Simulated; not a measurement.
**SiI2F2: a spread of methods and bases**

How do the results and run time of SiI2F2 respond when the settings are drawn wide?

Method: the settings change from run to run; program: unnamed code, Gaussian basis.

## (1) The relaxed structure

An earlier PBE0-D4 in a triple-zeta def2 set relaxation fixed the geometry. I takes a core potential in def2 sets; no spin-orbit term is included.

SMILES `F[Si](F)(I)I`, 5 atoms, charge 0, spin multiplicity 1.

Atoms are counted from 1 here; the program's logs count them from 0.

Bond lengths: F1–Si2 1.578 Å, Si2–F3 1.578 Å, Si2–I4 2.400 Å, Si2–I5 2.400 Å. Angles: F1–Si2–F3 106.9°, F1–Si2–I4 109.0°, F1–Si2–I5 109.0°, F3–Si2–I4 109.0°, F3–Si2–I5 109.1°, I4–Si2–I5 113.6°.

## (2) B3LYP5/x2c-TZVPPall

Options: relativity set to scalar, the search for lower states set to off.

File in.yaml:

```yaml
crystal:
  periodic: [false, false, false]
  atoms:
    - {symbol: F, position_ang: [1.308726, -1.066162, 0.018904]}
    - {symbol: Si, position_ang: [0.066241, -0.097386, 0.103157]}
    - {symbol: F, position_ang: [-0.469409, -0.167181, 1.585602]}
    - {symbol: I, position_ang: [-1.643870, -0.885964, -1.384683]}
    - {symbol: I, position_ang: [0.788214, 2.143193, -0.364381]}
basis:
  gaussian: {orbitals: x2c-TZVPPall}
hamiltonian: {xc: {name: B3LYP5}, pseudopotentials: {relativity: scalar}}
scf: {lower_state_search: off}
```

The run is started by

```
$ dft run in.yaml --threads 4 --pin off --events-out ev --progress --plain --max-ram 10444MiB
```

Standard output:

```text
Functional definition: B3LYP5
  name "B3LYP5"
  cite "Stephens, Devlin, Chabalowski & Frisch, J. Phys. Chem. 98, 11623 (1994) doi:10.1021/j100096a001"
  cite "Becke, Phys. Rev. A 38, 3098 (1988) doi:10.1103/PhysRevA.38.3098"
  cite "Lee, Yang & Parr, Phys. Rev. B 37, 785 (1988) doi:10.1103/PhysRevB.37.785"
  cite "Vosko, Wilk & Nusair, Can. J. Phys. 58, 1200 (1980) doi:10.1139/p80-159"
  parameter a0 = 0.2
  parameter ax = 0.72
  parameter ac = 0.81
  exchange = (1 - a0 - ax)*slater_x + ax*b88_x + a0*exact_x
  correlation = (1 - ac)*vwn5_c + ac*lyp_c
these checks for a lower state are left out or cut short: stability, starts, cluster_reference, orbital_swaps, neighbouring_geometries, increment
1744 factors; their error is unknown
mean field evaluation 1: about -400588.7280 eV, gradient 4.8e1 eV
mean field evaluation 2: about -400582.1285 eV, gradient 8.5e1 eV
mean field evaluation 4: about -400591.7605 eV, gradient 2.0e0 eV
mean field evaluation 8: about -400591.7637 eV, gradient 1.9e-1 eV
mean field evaluation 16: about -400592.1794 eV, gradient 9.4e-5 eV
mean field -400592.17942802 eV, -14721.4910628480 hartree, gradient 2.4e-6 eV, S^2 0.000000; 0 other end points of the search recorded, 0 dependent functions left out
reference -400592.17964247 eV, -14721.4910707288 hartree; 69, 69 occupied and 155, 155 virtual orbitals, 1744 factors
Total energy: -400592.17964247 eV, -14721.4910707288 hartree
Relativity: scalar
Checks for a lower state left out: stability, starts, cluster_reference, orbital_swaps, neighbouring_geometries, increment
```

Wall time 3.7 s (4 threads of Arm Neoverse V1, shared host); peak memory 0.84 GiB.

## (3) PBE/def2-mTZVPP

This run has D3(BJ) with three-body dispersion.

Edit in.yaml of step 2 so:

```diff
@@ -9,4 +9,4 @@
 basis:
-  gaussian: {orbitals: x2c-TZVPPall}
-hamiltonian: {xc: {name: B3LYP5}, pseudopotentials: {relativity: scalar}}
-scf: {lower_state_search: off}
+  gaussian: {orbitals: def2-mTZVPP}
+hamiltonian: {xc: {name: PBE}, dispersion: d3bjatm}
+output: {forces: true}
```

The command is unchanged.

Standard output (excerpt; [...] marks lines left out):

```text
Functional definition: PBE
  name "PBE"
  cite "Perdew, Burke & Ernzerhof, Phys. Rev. Lett. 77, 3865 (1996) doi:10.1103/PhysRevLett.77.3865"
  parent pbe
[...]
1174 factors; their error is unknown
[...]
mean field -29506.77723530 eV, -1084.3540629855 hartree, gradient 1.7e-5 eV, S^2 0.000000; 0 other end points of the search recorded, 0 dependent functions left out
[...]
reference -29506.77726950 eV, -1084.3540642421 hartree; 41, 41 occupied and 106, 106 virtual orbitals, 1174 factors
Total energy: -29506.95267881 eV, -1084.3605104152 hartree
Atom 0 at     1.308726    -1.066162     0.018904 Å, force     0.764930    -0.598219    -0.048516 eV/Å
Atom 1 at     0.066241    -0.097386     0.103157 Å, force    -0.257481     0.378106    -0.509239 eV/Å
Atom 2 at    -0.469409    -0.167181     1.585602 Å, force    -0.327018    -0.044530     0.913731 eV/Å
Atom 3 at    -1.643870    -0.885964    -1.384683 Å, force    -0.311715    -0.143951    -0.271328 eV/Å
Atom 4 at     0.788214     2.143193    -0.364381 Å, force     0.131284     0.408595    -0.084647 eV/Å
Dipole moment:    -0.088783     0.130504    -0.175646 e Å
```

It took 1.4 s on 4 threads of Arm Neoverse V1, shared host.

Largest force 0.972 eV/Å, dipole 1.13 D.

## (4) PBE-QIDH/x2c-TZVPPall

Edit in.yaml of step 3 so:

```diff
@@ -9,4 +9,3 @@
 basis:
-  gaussian: {orbitals: def2-mTZVPP}
-hamiltonian: {xc: {name: PBE}, dispersion: d3bjatm}
-output: {forces: true}
+  gaussian: {orbitals: x2c-TZVPPall}
+hamiltonian: {xc: {name: PBE-QIDH}}
```

Same command.

Standard output (excerpt; [...] marks lines left out):

```text
Functional definition: PBE-QIDH
  name "PBE-QIDH"
  cite "Brémond, Sancho-García, Pérez-Jiménez & Adamo, J. Chem. Phys. 141, 031101 (2014) doi:10.1063/1.4890314"
  cite "Perdew, Burke & Ernzerhof, Phys. Rev. Lett. 77, 3865 (1996) doi:10.1103/PhysRevLett.77.3865"
[...]
1868 factors; integrals over basis functions are off by at most 9.8e-4 eV
[...]
mean field -400523.04547637 eV, -14718.9504369855 hartree, gradient 3.4e-6 eV, S^2 0.000000; 0 other end points of the search recorded, 0 dependent functions left out
43 core orbitals not correlated: weight in the atoms' cores, before any rotation towards them, 1.000 or more for the frozen orbitals, at most 0.000 for the correlated occupied ones
reference -400523.04548467 eV, -14718.9504372906 hartree; 26, 26 occupied and 155, 155 virtual orbitals, 1868 factors
second order -48.43026826 eV of doubles, -0.00000000 eV of singles
Total energy: -400539.18890742 eV, -14719.5436971343 hartree
Relativity: scalar
```

Wall time 10 s (4 threads of Arm Neoverse V1, shared host); peak memory 0.86 GiB.

## (5) wB97/def2-TZVPD

This run has high accuracy.

Edit in.yaml of step 4 so:

```diff
@@ -9,3 +9,5 @@
 basis:
-  gaussian: {orbitals: x2c-TZVPPall}
-hamiltonian: {xc: {name: PBE-QIDH}}
+  gaussian: {orbitals: def2-TZVPD}
+hamiltonian: {xc: {name: wB97}}
+accuracy: high
+output: {forces: true}
```

Same command.

Standard output (excerpt; [...] marks lines left out):

```text
Functional definition: wB97
  name "wB97"
  cite "Chai & Head-Gordon, J. Chem. Phys. 128, 084106 (2008) doi:10.1063/1.2834918"
  cite "Becke, J. Chem. Phys. 107, 8554 (1997) doi:10.1063/1.475007"
[...]
  # The coefficients of nought are those of the uniform gas.
[...]
      + integral(e_c_pw_opposite_spin*poly(b97_u_opposite, 1, cos1, cos2, cos3, cos4))
3939 factors; integrals over basis functions are off by at most 5.2e-9 eV
981 factors; integrals over basis functions are off by at most 1.7e-9 eV
[...]
mean field -29523.43140320 eV, -1084.9660923670 hartree, gradient 2.6e-8 eV, S^2 0.000000; 0 other end points of the search recorded, 0 dependent functions left out
[...]
reference -29523.43140179 eV, -1084.9660923152 hartree; 41, 41 occupied and 200, 200 virtual orbitals, 3939 factors
Total energy: -29523.43140179 eV, -1084.9660923152 hartree
Atom 0 at     1.308726    -1.066162     0.018904 Å, force     0.250455    -0.190538    -0.033166 eV/Å
Atom 1 at     0.066241    -0.097386     0.103157 Å, force    -0.169270     0.248519    -0.334947 eV/Å
Atom 2 at    -0.469409    -0.167181     1.585602 Å, force    -0.118869    -0.002087     0.292398 eV/Å
Atom 3 at    -1.643870    -0.885964    -1.384683 Å, force     0.063667     0.027460     0.056219 eV/Å
Atom 4 at     0.788214     2.143193    -0.364381 Å, force    -0.025983    -0.083354     0.019497 eV/Å
Dipole moment:    -0.093770     0.137833    -0.185504 e Å
```

Wall time 41 s (4 threads of Arm Neoverse V1, shared host); peak memory 2.2 GiB.

Largest force 0.450 eV/Å, dipole 1.20 D.

## (6) BHLYP/def2-mTZVP

This run has atoms shaken by 0.15 Å, D3(BJ) with three-body dispersion, relativity set to none.

File in.yaml:

```yaml
crystal:
  periodic: [false, false, false]
  atoms:
    - {symbol: F, position_ang: [1.467940, -1.241279, 0.046182]}
    - {symbol: Si, position_ang: [0.236900, -0.219465, 0.273340]}
    - {symbol: F, position_ang: [-0.586994, -0.069352, 1.788250]}
    - {symbol: I, position_ang: [-1.831776, -0.711326, -1.256820]}
    - {symbol: I, position_ang: [0.651813, 2.326186, -0.524945]}
basis:
  gaussian: {orbitals: def2-mTZVP}
hamiltonian: {xc: {name: BHLYP}, dispersion: d3bjatm, pseudopotentials: {relativity: none}}
```

Launched as before.

Standard output:

```text
Functional definition: BHLYP
  name "BHLYP"
  cite "Becke, J. Chem. Phys. 98, 1372 (1993) doi:10.1063/1.464304"
  cite "Becke, Phys. Rev. A 38, 3098 (1988) doi:10.1103/PhysRevA.38.3098"
  cite "Lee, Yang & Parr, Phys. Rev. B 37, 785 (1988) doi:10.1103/PhysRevB.37.785"
  parameter a = 0.5
  exchange = (1 - a)*b88_x + a*exact_x
  correlation = lyp_c
1141 factors; integrals over basis functions are off by at most 1.1e-3 eV
mean field evaluation 1: about -29507.0305 eV, gradient 4.4e1 eV
mean field evaluation 2: about -29504.8271 eV, gradient 6.1e1 eV
mean field evaluation 4: about -29510.2604 eV, gradient 2.4e0 eV
mean field evaluation 8: about -29510.3819 eV, gradient 1.2e-1 eV
mean field evaluation 16: about -29510.3820 eV, gradient 2.4e-4 eV
mean field -29510.38199955 eV, -1084.4865356280 hartree, gradient 5.1e-5 eV, S^2 0.000000; 0 other end points of the search recorded, 0 dependent functions left out
reference -29510.38215820 eV, -1084.4865414584 hartree; 41, 41 occupied and 91, 91 virtual orbitals, 1141 factors
Total energy: -29510.70866306 eV, -1084.4985402908 hartree
```

Run time: 1.9 s. Hardware: 4 threads of Arm Neoverse V1, shared host; peak memory 0.31 GiB.

## (7) wB97/def2-TZVPD

Options: coordinates scaled by 0.96.

File in.yaml:

```yaml
crystal:
  periodic: [false, false, false]
  atoms:
    - {symbol: F, position_ang: [1.256377, -1.023515, 0.018148]}
    - {symbol: Si, position_ang: [0.063591, -0.093491, 0.099031]}
    - {symbol: F, position_ang: [-0.450633, -0.160493, 1.522178]}
    - {symbol: I, position_ang: [-1.578115, -0.850525, -1.329296]}
    - {symbol: I, position_ang: [0.756685, 2.057465, -0.349806]}
basis:
  gaussian: {orbitals: def2-TZVPD}
hamiltonian: {xc: {name: wB97}}
output: {forces: true}
```

Launched as before.

Standard output (excerpt; [...] marks lines left out):

```text
Functional definition: wB97
  name "wB97"
  cite "Chai & Head-Gordon, J. Chem. Phys. 128, 084106 (2008) doi:10.1063/1.2834918"
  cite "Becke, J. Chem. Phys. 107, 8554 (1997) doi:10.1063/1.475007"
[...]
  # The coefficients of nought are those of the uniform gas.
[...]
      + integral(e_c_pw_opposite_spin*poly(b97_u_opposite, 1, cos1, cos2, cos3, cos4))
1497 factors; their error is unknown
514 factors; integrals over basis functions are off by at most 6.5e-5 eV
[...]
mean field -29523.06179050 eV, -1084.9525093508 hartree, gradient 3.8e-5 eV, S^2 0.000000; 0 other end points of the search recorded, 0 dependent functions left out
[...]
reference -29523.06177681 eV, -1084.9525088477 hartree; 41, 41 occupied and 200, 200 virtual orbitals, 1497 factors
Total energy: -29523.06177681 eV, -1084.9525088477 hartree
Atom 0 at     1.256377    -1.023515     0.018148 Å, force     2.677265    -2.077269    -0.214455 eV/Å
Atom 1 at     0.063591    -0.093491     0.099031 Å, force    -0.791509     1.162678    -1.565114 eV/Å
Atom 2 at    -0.450633    -0.160493     1.522178 Å, force    -1.176666    -0.126683     3.181336 eV/Å
Atom 3 at    -1.578115    -0.850525    -1.329296 Å, force    -1.233521    -0.574635    -1.070176 eV/Å
Atom 4 at     0.756685     2.057465    -0.349806 Å, force     0.524431     1.615909    -0.331591 eV/Å
Dipole moment:    -0.075317     0.110720    -0.149005 e Å
```

It took 9.5 s on 4 threads of Arm Neoverse V1, shared host; peak memory 0.66 GiB.

Largest force 3.395 eV/Å, dipole 0.96 D.

## (8) wB97/STO-3G

Set apart from the defaults: atoms shaken by 0.03 Å, relativity set to scalar.

File in.yaml:

```yaml
crystal:
  periodic: [false, false, false]
  atoms:
    - {symbol: F, position_ang: [1.332520, -1.084906, 0.015431]}
    - {symbol: Si, position_ang: [0.039721, -0.113618, 0.120948]}
    - {symbol: F, position_ang: [-0.453828, -0.151909, 1.608155]}
    - {symbol: I, position_ang: [-1.657182, -0.931054, -1.404470]}
    - {symbol: I, position_ang: [0.818974, 2.120146, -0.340181]}
basis:
  gaussian: {orbitals: STO-3G}
hamiltonian: {xc: {name: wB97}, pseudopotentials: {relativity: scalar}}
output: {forces: true}
```

Launched as before.

Standard output (excerpt; [...] marks lines left out):

```text
Functional definition: wB97
  name "wB97"
  cite "Chai & Head-Gordon, J. Chem. Phys. 128, 084106 (2008) doi:10.1063/1.2834918"
  cite "Becke, J. Chem. Phys. 107, 8554 (1997) doi:10.1063/1.475007"
[...]
  # The coefficients of nought are those of the uniform gas.
[...]
      + integral(e_c_pw_opposite_spin*poly(b97_u_opposite, 1, cos1, cos2, cos3, cos4))
817 factors; integrals over basis functions are off by at most 2.1e-5 eV
213 factors; integrals over basis functions are off by at most 5.9e-7 eV
[...]
mean field -393310.76534122 eV, -14453.9040306780 hartree, gradient 1.5e-5 eV, S^2 0.000000; 0 other end points of the search recorded, 0 dependent functions left out
[...]
reference -393310.76533638 eV, -14453.9040305000 hartree; 69, 69 occupied and 4, 4 virtual orbitals, 817 factors
Total energy: -393310.76533638 eV, -14453.9040305000 hartree
Relativity: scalar
Atom 0 at     1.332520    -1.084906     0.015431 Å, force     0.011833    -0.199748     0.075159 eV/Å
Atom 1 at     0.039721    -0.113618     0.120948 Å, force     0.989818    -0.216099    -1.823789 eV/Å
Atom 2 at    -0.453828    -0.151909     1.608155 Å, force    -0.833447    -0.215629     2.118436 eV/Å
Atom 3 at    -1.657182    -0.931054    -1.404470 Å, force    -0.247418    -0.023967    -0.135974 eV/Å
Atom 4 at     0.818974     2.120146    -0.340181 Å, force     0.079215     0.655444    -0.233833 eV/Å
Dipole moment:     0.091504    -0.230759     0.323950 e Å
```

It took 2.3 s on 4 threads of Arm Neoverse V1, shared host.

Largest force 2.287 eV/Å, dipole 1.96 D.

## (9) The runs in one table

```csv
level,charge,multiplicity,geometry,functions,energy (eV),time
B3LYP5/x2c-TZVPPall,0,1,relaxed,224,-400592.180,3.7 s
PBE/def2-mTZVPP,0,1,relaxed,147,-29506.953,1.4 s
PBE-QIDH/x2c-TZVPPall,0,1,relaxed,224,-400539.189,10 s
wB97/def2-TZVPD,0,1,relaxed,241,-29523.431,41 s
BHLYP/def2-mTZVP,0,1,shaken,132,-29510.709,1.9 s
wB97/def2-TZVPD,0,1,scaled,241,-29523.062,9.5 s
wB97/STO-3G,0,1,shaken,73,-393310.765,2.3 s
```

## (10) Summary of results

| quantity | value |
| --- | --- |
| runs | 7 |
| quickest | PBE/def2-mTZVPP, 1.4 s |
| slowest | wB97/def2-TZVPD, 41 s |
| spread of total energies, same state and geometry | 371085.2 eV |
| dipole, same state and geometry | 1.13 to 1.20 D |

**Reading.** wB97/def2-TZVPD took 30 times as long as PBE/def2-mTZVPP. The jobs differ in tasks and options as well as level. Total energies at one charge and spin differ by 371085 eV between levels, so only differences within one level mean anything. Some of these runs are scalar-relativistic and others not, which shifts the totals of all-electron atoms past neon by eV; core potentials, where a basis has them, take the core out of the total altogether. At the PBE0-D4/def2-TZVP geometry and in the same state, runs without warnings or point charges leave forces up to 0.97 eV/Å (PBE/def2-mTZVPP), against 3.4 eV/Å where the atoms were moved.
